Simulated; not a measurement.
# BGe₂H (singlet): PBE, r2SCAN, PBE0, B3LYP, wB97M-V, B2PLYP over vertical spin and charge gaps and displaced geometries, cc-pVDZ, part 2 of 3

Gaussian basis; cc-pVDZ, all electrons in the functionals, frozen cores in the correlation of double hybrids and RPA. The steps go on from the part before.

### Step 14. PBE0, charge 1, doublet

The input, in.yaml:

```yaml
crystal:
  periodic: [false, false, false]
  atoms:
    - {symbol: Ge, position_ang: [0.000000, -0.091093, 1.580819]}
    - {symbol: B, position_ang: [0.000000, 1.017297, 0.000000]}
    - {symbol: Ge, position_ang: [0.000000, -0.091093, -1.580819]}
    - {symbol: H, position_ang: [0.000000, 2.218380, 0.000000]}
basis:
  gaussian: {orbitals: cc-pVDZ}
total_charge: 1
magnetization: {spin_polarized: true, initial_magnetization: 1}
hamiltonian: {xc: {name: PBE0}}
output: {forces: true, orbitals: {seedname: orbitals}}
```

Command:

```sh
dft run in.yaml --threads 1 --pin off --events-out ev --progress --plain --max-ram 2393MiB
```

Standard output:

```text
Functional definition: PBE0
  name "PBE0"
  cite "Adamo & Barone, J. Chem. Phys. 110, 6158 (1999) doi:10.1063/1.478522"
  cite "Perdew, Burke & Ernzerhof, Phys. Rev. Lett. 77, 3865 (1996) doi:10.1103/PhysRevLett.77.3865"
  parent pbe
  parameter a = 0.25
  parameter kappa = 0.804
  parameter beta = 0.06672455060314922
  exchange = (1 - a)*pbe_x(kappa = kappa, mu = beta*pi^2/3) + a*exact_x
  correlation = pbe_c(beta = beta)
833 factors; integrals over basis functions are off by at most 1.3e-3 eV
mean field evaluation 1: about -113688.5792 eV, gradient 4.3e1 eV
mean field evaluation 2: about -113655.1689 eV, gradient 6.3e1 eV
mean field evaluation 4: about -113701.4270 eV, gradient 4.0e0 eV
mean field evaluation 8: about -113701.5880 eV, gradient 2.3e-1 eV
mean field evaluation 16: about -113701.5899 eV, gradient 3.1e-3 eV
mean field evaluation 32: about -113701.6224 eV, gradient 5.7e-3 eV
mean field evaluation 64: about -113701.3911 eV, gradient 3.5e0 eV
mean field -113701.62237945 eV, -4178.4575527170 hartree, gradient 3.7e-7 eV, S^2 0.782613; 8 other end points of the search recorded, 0 dependent functions left out
the calculation of the forces begins
reference -113701.62240275 eV, -4178.4575535732 hartree; 35, 34 occupied and 38, 39 virtual orbitals, 833 factors
Total energy: -113701.62240275 eV, -4178.4575535732 hartree
Atom 0 at     0.000000    -0.091093     1.580819 Å, force     0.000000    -0.489383     1.169463 eV/Å
Atom 1 at     0.000000     1.017297     0.000000 Å, force     0.000000     0.786588     0.000000 eV/Å
Atom 2 at     0.000000    -0.091093    -1.580819 Å, force    -0.000000    -0.489383    -1.169463 eV/Å
Atom 3 at     0.000000     2.218380     0.000000 Å, force    -0.000000     0.192177     0.000000 eV/Å
Dipole moment:     0.000000    -0.006766     0.000000 e Å
```

Run time: 35 s. Hardware: 1 thread of Arm Neoverse V1, shared host; peak memory 0.25 GiB.

From the report: ⟨S²⟩ of the determinant 0.783 (pure doublet: 0.75).

From charge 0, singlet: +765.0 kJ/mol.

The fields below are evaluated on a grid from the run's orbitals.

Frontier orbitals at PBE0/cc-pVDZ (alpha spin), with the share of their density that lies nearest to each atom:

| orbital | energy (eV) | lies on |
| --- | --- | --- |
| HOMO-1 | -12.58 | B2 37 %; Ge1, Ge3 about 30 % each |
| HOMO | -11.93 | B2 37 %; Ge1, Ge3 about 30 % each |
| LUMO | -9.09 | Ge1, Ge3 about 43 % each; H4 8 % |

ELF in a plane through or near 4 of the atoms.

Values, 10 rows by 14 columns:
```
0.00 0.00 0.00 0.00 0.00 0.00 0.00 0.00 0.00 0.00 0.00 0.00 0.00 0.00
0.00 0.00 0.00 0.00 0.00 0.00 0.01 0.03 0.00 0.00 0.00 0.00 0.00 0.00
0.00 0.00 0.00 0.00 0.02 0.32 0.96 0.99 0.79 0.07 0.00 0.00 0.00 0.00
0.00 0.00 0.00 0.01 0.08 0.60 0.99 1.00 0.94 0.22 0.03 0.00 0.00 0.00
0.00 0.01 0.07 0.15 0.30 0.63 0.60 0.41 0.71 0.48 0.19 0.12 0.03 0.00
0.01 0.43 0.80 0.27 0.23 0.28 0.77 0.42 0.67 0.20 0.18 0.50 0.74 0.13
0.06 0.81 0.95 0.31 0.58 0.41 0.37 0.51 0.17 0.67 0.47 0.67 0.96 0.41
0.01 0.53 0.96 0.92 0.66 0.40 0.10 0.03 0.25 0.53 0.81 0.98 0.87 0.16
0.00 0.05 0.47 0.85 0.81 0.36 0.02 0.00 0.10 0.64 0.86 0.79 0.19 0.01
0.00 0.00 0.00 0.01 0.02 0.00 0.00 0.00 0.00 0.01 0.02 0.01 0.00 0.00
```
The map spans 8.4 Å across and 8.1 Å up, centred on the molecule. Atoms in the plane (x, y in Å): Ge1 (1.6, -0.9), B2 (0.0, 0.3), Ge3 (-1.6, -0.9), H4 (0.0, 1.5).

log10 of the density (e/Å³) in the same plane.

Ten even steps from ' ' (-4.0) to '@' (1.8):
```
                                                        
                                                        
                    ................                    
                ....::::--------::::....                
            ....::::----========----::::....            
          ....::::----==++++++++==----::::....          
        ....::::----==++********++==----::::....        
    ....::::----====++++********++++====----::::....    
  ....::----======++++************++++======----::....  
..::::----==++++++********%%%%********++++++==----::::..
..::----==++****####****************####****++==----::..
::::--==++**##%%@@@@%%************%%@@@@%%##**++==--::::
::::--==++**##%%@@@@%%****++++++**%%@@@@%%##**++==--::::
::::--====++****####**++++====++++**####****++====--::::
..::----==++++++++++++============++++++++++++==----::..
..::::----====++++======--------======++++====----::::..
  ..::::::--------------::::::::--------------::::::..  
    ....::::::::::::::::........::::::::::::::::....    
        ................        ................        
                                                        
```
The map spans 8.4 Å across and 8.1 Å up, centred on the molecule. Atoms in the plane (x, y in Å): Ge1 (1.6, -0.9), B2 (0.0, 0.3), Ge3 (-1.6, -0.9), H4 (0.0, 1.5).

On the surface of density 0.002 e/bohr³ the electrostatic potential runs from 4.39 to 8.10 V.

The spin density lies nearest to B2 36 %; Ge1, Ge3 about 31 % each.

### Step 15. PBE0, displaced geometry v1

The input, in.yaml:

```yaml
crystal:
  periodic: [false, false, false]
  atoms:
    - {symbol: Ge, position_ang: [-0.021378, -0.109816, 1.606601]}
    - {symbol: B, position_ang: [-0.022211, 0.982431, 0.014629]}
    - {symbol: Ge, position_ang: [0.025753, -0.066649, -1.608803]}
    - {symbol: H, position_ang: [-0.077024, 2.180010, 0.001818]}
basis:
  gaussian: {orbitals: cc-pVDZ}
magnetization: {spin_polarized: true, initial_magnetization: 0}
hamiltonian: {xc: {name: PBE0}}
output: {orbitals: {seedname: orbitals}}
```

The command is unchanged.

Standard output, shortened:

```text
Functional definition: PBE0
  name "PBE0"
  cite "Adamo & Barone, J. Chem. Phys. 110, 6158 (1999) doi:10.1063/1.478522"
  cite "Perdew, Burke & Ernzerhof, Phys. Rev. Lett. 77, 3865 (1996) doi:10.1103/PhysRevLett.77.3865"
  parent pbe
[...]
833 factors; integrals over basis functions are off by at most 1.3e-3 eV
[...]
mean field -113709.54896743 eV, -4178.7488494523 hartree, gradient 7.3e-6 eV, S^2 0.000000; 3 other end points of the search recorded, 0 dependent functions left out
reference -113709.54898896 eV, -4178.7488502436 hartree; 35, 35 occupied and 38, 38 virtual orbitals, 833 factors
Total energy: -113709.54898896 eV, -4178.7488502436 hartree
```

Wall time 12 s (1 thread of Arm Neoverse V1, shared host); peak memory 0.25 GiB.

From the report: ⟨S²⟩ of the determinant 0.000 (pure singlet: 0.00).

From charge 0, singlet: +0.2 kJ/mol.

### Step 16. PBE0, displaced geometry v2

The input, in.yaml:

```yaml
crystal:
  periodic: [false, false, false]
  atoms:
    - {symbol: Ge, position_ang: [0.052186, -0.080040, 1.578304]}
    - {symbol: B, position_ang: [-0.112688, 1.036724, 0.009079]}
    - {symbol: Ge, position_ang: [-0.036068, -0.104090, -1.579920]}
    - {symbol: H, position_ang: [0.047041, 2.150113, 0.019113]}
basis:
  gaussian: {orbitals: cc-pVDZ}
magnetization: {spin_polarized: true, initial_magnetization: 0}
hamiltonian: {xc: {name: PBE0}}
output: {orbitals: {seedname: orbitals}}
```

The command is unchanged.

Standard output, shortened:

```text
Functional definition: PBE0
  name "PBE0"
  cite "Adamo & Barone, J. Chem. Phys. 110, 6158 (1999) doi:10.1063/1.478522"
  cite "Perdew, Burke & Ernzerhof, Phys. Rev. Lett. 77, 3865 (1996) doi:10.1103/PhysRevLett.77.3865"
  parent pbe
[...]
833 factors; integrals over basis functions are off by at most 1.2e-3 eV
[...]
mean field -113709.44454973 eV, -4178.7450121729 hartree, gradient 8.2e-6 eV, S^2 0.000000; 3 other end points of the search recorded, 0 dependent functions left out
reference -113709.44457099 eV, -4178.7450129541 hartree; 35, 35 occupied and 38, 38 virtual orbitals, 833 factors
Total energy: -113709.44457099 eV, -4178.7450129541 hartree
```

Run time: 17 s. Hardware: 1 thread of Arm Neoverse V1, shared host; peak memory 0.27 GiB.

From the report: ⟨S²⟩ of the determinant 0.000 (pure singlet: 0.00).

From charge 0, singlet: +10.3 kJ/mol.

### Step 17. B3LYP, charge 0, singlet

The input, in.yaml:

```yaml
crystal:
  periodic: [false, false, false]
  atoms:
    - {symbol: Ge, position_ang: [0.000000, -0.091093, 1.580819]}
    - {symbol: B, position_ang: [0.000000, 1.017297, 0.000000]}
    - {symbol: Ge, position_ang: [0.000000, -0.091093, -1.580819]}
    - {symbol: H, position_ang: [0.000000, 2.218380, 0.000000]}
basis:
  gaussian: {orbitals: cc-pVDZ}
magnetization: {spin_polarized: true, initial_magnetization: 0}
hamiltonian: {xc: {name: B3LYP}}
```

Launched as before.

Standard output, shortened:

```text
Functional definition: B3LYP
  name "B3LYP"
  cite "Stephens, Devlin, Chabalowski & Frisch, J. Phys. Chem. 98, 11623 (1994) doi:10.1021/j100096a001"
  cite "Becke, Phys. Rev. A 38, 3098 (1988) doi:10.1103/PhysRevA.38.3098"
  cite "Lee, Yang & Parr, Phys. Rev. B 37, 785 (1988) doi:10.1103/PhysRevB.37.785"
  cite "Vosko, Wilk & Nusair, Can. J. Phys. 58, 1200 (1980) doi:10.1139/p80-159"
[...]
833 factors; integrals over basis functions are off by at most 1.3e-3 eV
[...]
mean field -113727.49813457 eV, -4179.4084691784 hartree, gradient 4.7e-6 eV, S^2 0.000000; 3 other end points of the search recorded, 0 dependent functions left out
reference -113727.49834124 eV, -4179.4084767733 hartree; 35, 35 occupied and 38, 38 virtual orbitals, 833 factors
Total energy: -113727.49834124 eV, -4179.4084767733 hartree
```

It took 8 s on 1 thread of Arm Neoverse V1, shared host.

From the report: ⟨S²⟩ of the determinant 0.000 (pure singlet: 0.00).

### Step 18. B3LYP, charge 0, triplet

in.yaml, as its differences from that of step 17:

```diff
@@ -9,3 +9,3 @@
   gaussian: {orbitals: cc-pVDZ}
-magnetization: {spin_polarized: true, initial_magnetization: 0}
+magnetization: {spin_polarized: true, initial_magnetization: 2}
 hamiltonian: {xc: {name: B3LYP}}
```

The command is unchanged.

Standard output, shortened:

```text
Functional definition: B3LYP
  name "B3LYP"
  cite "Stephens, Devlin, Chabalowski & Frisch, J. Phys. Chem. 98, 11623 (1994) doi:10.1021/j100096a001"
  cite "Becke, Phys. Rev. A 38, 3098 (1988) doi:10.1103/PhysRevA.38.3098"
  cite "Lee, Yang & Parr, Phys. Rev. B 37, 785 (1988) doi:10.1103/PhysRevB.37.785"
  cite "Vosko, Wilk & Nusair, Can. J. Phys. 58, 1200 (1980) doi:10.1139/p80-159"
[...]
833 factors; integrals over basis functions are off by at most 1.3e-3 eV
[...]
mean field -113726.76271674 eV, -4179.3814430718 hartree, gradient 1.7e-6 eV, S^2 2.003309; 6 other end points of the search recorded, 0 dependent functions left out
reference -113726.76292166 eV, -4179.3814506026 hartree; 36, 34 occupied and 37, 39 virtual orbitals, 833 factors
Total energy: -113726.76292166 eV, -4179.3814506026 hartree
```

Wall time 17 s (1 thread of Arm Neoverse V1, shared host); peak memory 0.25 GiB.

From the report: ⟨S²⟩ of the determinant 2.003 (pure triplet: 2.00).

From charge 0, singlet: +71.0 kJ/mol.

### Step 19. B3LYP, charge 1, doublet

in.yaml, as its differences from that of step 18:

```diff
@@ -9,3 +9,4 @@
   gaussian: {orbitals: cc-pVDZ}
-magnetization: {spin_polarized: true, initial_magnetization: 2}
+total_charge: 1
+magnetization: {spin_polarized: true, initial_magnetization: 1}
 hamiltonian: {xc: {name: B3LYP}}
```

The command is unchanged.

Standard output, shortened:

```text
Functional definition: B3LYP
  name "B3LYP"
  cite "Stephens, Devlin, Chabalowski & Frisch, J. Phys. Chem. 98, 11623 (1994) doi:10.1021/j100096a001"
  cite "Becke, Phys. Rev. A 38, 3098 (1988) doi:10.1103/PhysRevA.38.3098"
  cite "Lee, Yang & Parr, Phys. Rev. B 37, 785 (1988) doi:10.1103/PhysRevB.37.785"
  cite "Vosko, Wilk & Nusair, Can. J. Phys. 58, 1200 (1980) doi:10.1139/p80-159"
[...]
833 factors; integrals over basis functions are off by at most 1.3e-3 eV
[...]
mean field -113719.56217423 eV, -4179.1168280151 hartree, gradient 9.8e-6 eV, S^2 0.771308; 9 other end points of the search recorded, 0 dependent functions left out
reference -113719.56238164 eV, -4179.1168356373 hartree; 35, 34 occupied and 38, 39 virtual orbitals, 833 factors
Total energy: -113719.56238164 eV, -4179.1168356373 hartree
```

It took 22 s on 1 thread of Arm Neoverse V1, shared host.

From the report: ⟨S²⟩ of the determinant 0.771 (pure doublet: 0.75).

From charge 0, singlet: +765.7 kJ/mol.

### Step 20. B3LYP, displaced geometry v1

The input, in.yaml:

```yaml
crystal:
  periodic: [false, false, false]
  atoms:
    - {symbol: Ge, position_ang: [-0.021378, -0.109816, 1.606601]}
    - {symbol: B, position_ang: [-0.022211, 0.982431, 0.014629]}
    - {symbol: Ge, position_ang: [0.025753, -0.066649, -1.608803]}
    - {symbol: H, position_ang: [-0.077024, 2.180010, 0.001818]}
basis:
  gaussian: {orbitals: cc-pVDZ}
magnetization: {spin_polarized: true, initial_magnetization: 0}
hamiltonian: {xc: {name: B3LYP}}
```

Launched as before.

Standard output, shortened:

```text
Functional definition: B3LYP
  name "B3LYP"
  cite "Stephens, Devlin, Chabalowski & Frisch, J. Phys. Chem. 98, 11623 (1994) doi:10.1021/j100096a001"
  cite "Becke, Phys. Rev. A 38, 3098 (1988) doi:10.1103/PhysRevA.38.3098"
  cite "Lee, Yang & Parr, Phys. Rev. B 37, 785 (1988) doi:10.1103/PhysRevB.37.785"
  cite "Vosko, Wilk & Nusair, Can. J. Phys. 58, 1200 (1980) doi:10.1139/p80-159"
[...]
833 factors; integrals over basis functions are off by at most 1.3e-3 eV
[...]
mean field -113727.50176892 eV, -4179.4086027383 hartree, gradient 4.7e-6 eV, S^2 0.000000; 3 other end points of the search recorded, 0 dependent functions left out
reference -113727.50197584 eV, -4179.4086103425 hartree; 35, 35 occupied and 38, 38 virtual orbitals, 833 factors
Total energy: -113727.50197584 eV, -4179.4086103425 hartree
```

Wall time 8.5 s (1 thread of Arm Neoverse V1, shared host).

From the report: ⟨S²⟩ of the determinant 0.000 (pure singlet: 0.00).

From charge 0, singlet: -0.4 kJ/mol.

### Step 21. B3LYP, displaced geometry v2

The input, in.yaml:

```yaml
crystal:
  periodic: [false, false, false]
  atoms:
    - {symbol: Ge, position_ang: [0.052186, -0.080040, 1.578304]}
    - {symbol: B, position_ang: [-0.112688, 1.036724, 0.009079]}
    - {symbol: Ge, position_ang: [-0.036068, -0.104090, -1.579920]}
    - {symbol: H, position_ang: [0.047041, 2.150113, 0.019113]}
basis:
  gaussian: {orbitals: cc-pVDZ}
magnetization: {spin_polarized: true, initial_magnetization: 0}
hamiltonian: {xc: {name: B3LYP}}
```

Same command.

Standard output, shortened:

```text
Functional definition: B3LYP
  name "B3LYP"
  cite "Stephens, Devlin, Chabalowski & Frisch, J. Phys. Chem. 98, 11623 (1994) doi:10.1021/j100096a001"
  cite "Becke, Phys. Rev. A 38, 3098 (1988) doi:10.1103/PhysRevA.38.3098"
  cite "Lee, Yang & Parr, Phys. Rev. B 37, 785 (1988) doi:10.1103/PhysRevB.37.785"
  cite "Vosko, Wilk & Nusair, Can. J. Phys. 58, 1200 (1980) doi:10.1139/p80-159"
[...]
833 factors; integrals over basis functions are off by at most 1.2e-3 eV
[...]
mean field -113727.40046395 eV, -4179.4048798495 hartree, gradient 7.4e-6 eV, S^2 0.000000; 3 other end points of the search recorded, 0 dependent functions left out
reference -113727.40066866 eV, -4179.4048873724 hartree; 35, 35 occupied and 38, 38 virtual orbitals, 833 factors
Total energy: -113727.40066866 eV, -4179.4048873724 hartree
```

Run time: 11 s. Hardware: 1 thread of Arm Neoverse V1, shared host; peak memory 0.25 GiB.

From the report: ⟨S²⟩ of the determinant 0.000 (pure singlet: 0.00).

From charge 0, singlet: +9.4 kJ/mol.

### Step 22. wB97M-V, charge 0, singlet

The input, in.yaml:

```yaml
crystal:
  periodic: [false, false, false]
  atoms:
    - {symbol: Ge, position_ang: [0.000000, -0.091093, 1.580819]}
    - {symbol: B, position_ang: [0.000000, 1.017297, 0.000000]}
    - {symbol: Ge, position_ang: [0.000000, -0.091093, -1.580819]}
    - {symbol: H, position_ang: [0.000000, 2.218380, 0.000000]}
basis:
  gaussian: {orbitals: cc-pVDZ}
magnetization: {spin_polarized: true, initial_magnetization: 0}
hamiltonian: {xc: {name: wB97M-V}}
output: {orbitals: {seedname: orbitals}}
```

Same command.

Standard output, shortened:

```text
Functional definition: wB97M-V
  name "wB97M-V"
  cite "Mardirossian & Head-Gordon, J. Chem. Phys. 144, 214110 (2016) doi:10.1063/1.4952647"
  cite "Becke, J. Chem. Phys. 107, 8554 (1997) doi:10.1063/1.475007"
  cite "Vydrov & Van Voorhis, J. Chem. Phys. 133, 244103 (2010) doi:10.1063/1.3521275"
  # Of w^i u^j: cxij and so on, Table III.
[...]
  gx(w, u) = 1 - cx + cx01*u + cx10*w
[...]
833 factors; integrals over basis functions are off by at most 1.3e-3 eV
226 factors; integrals over basis functions are off by at most 5.1e-6 eV
[...]
mean field -113718.16808786 eV, -4179.0655962860 hartree, gradient 1.6e-6 eV, S^2 0.000000; 3 other end points of the search recorded, 0 dependent functions left out
reference -113718.16812166 eV, -4179.0655975281 hartree; 35, 35 occupied and 38, 38 virtual orbitals, 833 factors
Total energy: -113718.16812166 eV, -4179.0655975281 hartree
```

Run time: 43 s. Hardware: 1 thread of Arm Neoverse V1, shared host; peak memory 0.38 GiB.

From the report: ⟨S²⟩ of the determinant 0.000 (pure singlet: 0.00).

### Step 23. wB97M-V, charge 0, triplet

in.yaml, as its differences from that of step 22:

```diff
@@ -9,3 +9,3 @@
   gaussian: {orbitals: cc-pVDZ}
-magnetization: {spin_polarized: true, initial_magnetization: 0}
+magnetization: {spin_polarized: true, initial_magnetization: 2}
 hamiltonian: {xc: {name: wB97M-V}}
```

Same command.

Standard output, shortened:

```text
Functional definition: wB97M-V
  name "wB97M-V"
  cite "Mardirossian & Head-Gordon, J. Chem. Phys. 144, 214110 (2016) doi:10.1063/1.4952647"
  cite "Becke, J. Chem. Phys. 107, 8554 (1997) doi:10.1063/1.475007"
  cite "Vydrov & Van Voorhis, J. Chem. Phys. 133, 244103 (2010) doi:10.1063/1.3521275"
  # Of w^i u^j: cxij and so on, Table III.
[...]
  gx(w, u) = 1 - cx + cx01*u + cx10*w
[...]
833 factors; integrals over basis functions are off by at most 1.3e-3 eV
226 factors; integrals over basis functions are off by at most 5.1e-6 eV
[...]
mean field -113717.30769073 eV, -4179.0339772747 hartree, gradient 6.2e-6 eV, S^2 2.040063; 7 other end points of the search recorded, 0 dependent functions left out
reference -113717.30772371 eV, -4179.0339784869 hartree; 36, 34 occupied and 37, 39 virtual orbitals, 833 factors
Total energy: -113717.30772371 eV, -4179.0339784869 hartree
```

Run time: 78 s. Hardware: 1 thread of Arm Neoverse V1, shared host; peak memory 0.39 GiB.

From the report: ⟨S²⟩ of the determinant 2.040 (pure triplet: 2.00).

From charge 0, singlet: +83.0 kJ/mol.

### Step 24. wB97M-V, charge 1, doublet

in.yaml, as its differences from that of step 23:

```diff
@@ -9,4 +9,5 @@
   gaussian: {orbitals: cc-pVDZ}
-magnetization: {spin_polarized: true, initial_magnetization: 2}
+total_charge: 1
+magnetization: {spin_polarized: true, initial_magnetization: 1}
 hamiltonian: {xc: {name: wB97M-V}}
-output: {orbitals: {seedname: orbitals}}
+output: {forces: true, orbitals: {seedname: orbitals}}
```

Same command.

Standard output:

```text
Functional definition: wB97M-V
  name "wB97M-V"
  cite "Mardirossian & Head-Gordon, J. Chem. Phys. 144, 214110 (2016) doi:10.1063/1.4952647"
  cite "Becke, J. Chem. Phys. 107, 8554 (1997) doi:10.1063/1.475007"
  cite "Vydrov & Van Voorhis, J. Chem. Phys. 133, 244103 (2010) doi:10.1063/1.3521275"
  # Of w^i u^j: cxij and so on, Table III.
  parameter omega = 0.3/bohr
  parameter cx = 0.15
  parameter cx01 = 1.007
  parameter cx10 = 0.259
  parameter css00 = 0.443
  parameter css04 = -1.437
  parameter css10 = -4.535
  parameter css20 = -3.390
  parameter css43 = 4.278
  parameter cos00 = 1.000
  parameter cos10 = 1.358
  parameter cos20 = 2.924
  parameter cos21 = -8.812
  parameter cos60 = -1.390
  parameter cos61 = 9.142
  parameter b = 6.0
  parameter c = 0.01
  gx(w, u) = 1 - cx + cx01*u + cx10*w
  gss(w, u) = css00 + css04*u^4 + css10*w + css20*w^2 + css43*w^4*u^3
  gos(w, u) = cos00 + cos10*w + (cos20 + cos21*u)*w^2 + (cos60 + cos61*u)*w^6
  exchange = spin_sum(e_x_unif_sr(omega)*gx(b97_w, b97_u_x)) + cx*exact_x_sr(omega) + exact_x_lr(omega)
  correlation = spin_sum(e_c_pw_mod_same_spin*gss(b97_w, b97_u_same))
      + integral(e_c_pw_mod_opposite_spin*gos(b97_w_opposite, b97_u_opposite)) + vv10(b, c)
833 factors; integrals over basis functions are off by at most 1.3e-3 eV
226 factors; integrals over basis functions are off by at most 5.1e-6 eV
mean field evaluation 1: about -113703.1790 eV, gradient 3.2e1 eV
mean field evaluation 2: about -113704.0748 eV, gradient 2.7e1 eV
mean field evaluation 4: about -113710.1002 eV, gradient 6.0e-1 eV
mean field evaluation 8: about -113710.1234 eV, gradient 1.6e-1 eV
mean field evaluation 16: about -113710.1259 eV, gradient 2.1e-3 eV
mean field evaluation 32: about -113710.3470 eV, gradient 4.1e-1 eV
mean field evaluation 64: about -113710.3665 eV, gradient 4.0e-8 eV
mean field -113710.36651749 eV, -4178.7788938632 hartree, gradient 4.0e-8 eV, S^2 0.751230; 4 other end points of the search recorded, 0 dependent functions left out
the calculation of the forces begins
reference -113710.36655307 eV, -4178.7788951705 hartree; 35, 34 occupied and 38, 39 virtual orbitals, 833 factors
Total energy: -113710.36655307 eV, -4178.7788951705 hartree
Atom 0 at     0.000000    -0.091093     1.580819 Å, force    -0.000000    -0.598352     1.657036 eV/Å
Atom 1 at     0.000000     1.017297     0.000000 Å, force     0.000000     1.125072    -0.000000 eV/Å
Atom 2 at     0.000000    -0.091093    -1.580819 Å, force    -0.000000    -0.598352    -1.657036 eV/Å
Atom 3 at     0.000000     2.218380     0.000000 Å, force    -0.000000     0.071631     0.000000 eV/Å
Dipole moment:     0.000000     0.071870     0.000000 e Å
```

Run time: 88 s. Hardware: 1 thread of Arm Neoverse V1, shared host; peak memory 0.39 GiB.

From the report: ⟨S²⟩ of the determinant 0.751 (pure doublet: 0.75).

From charge 0, singlet: +752.7 kJ/mol.

(Part 2 of 3 ends here.)
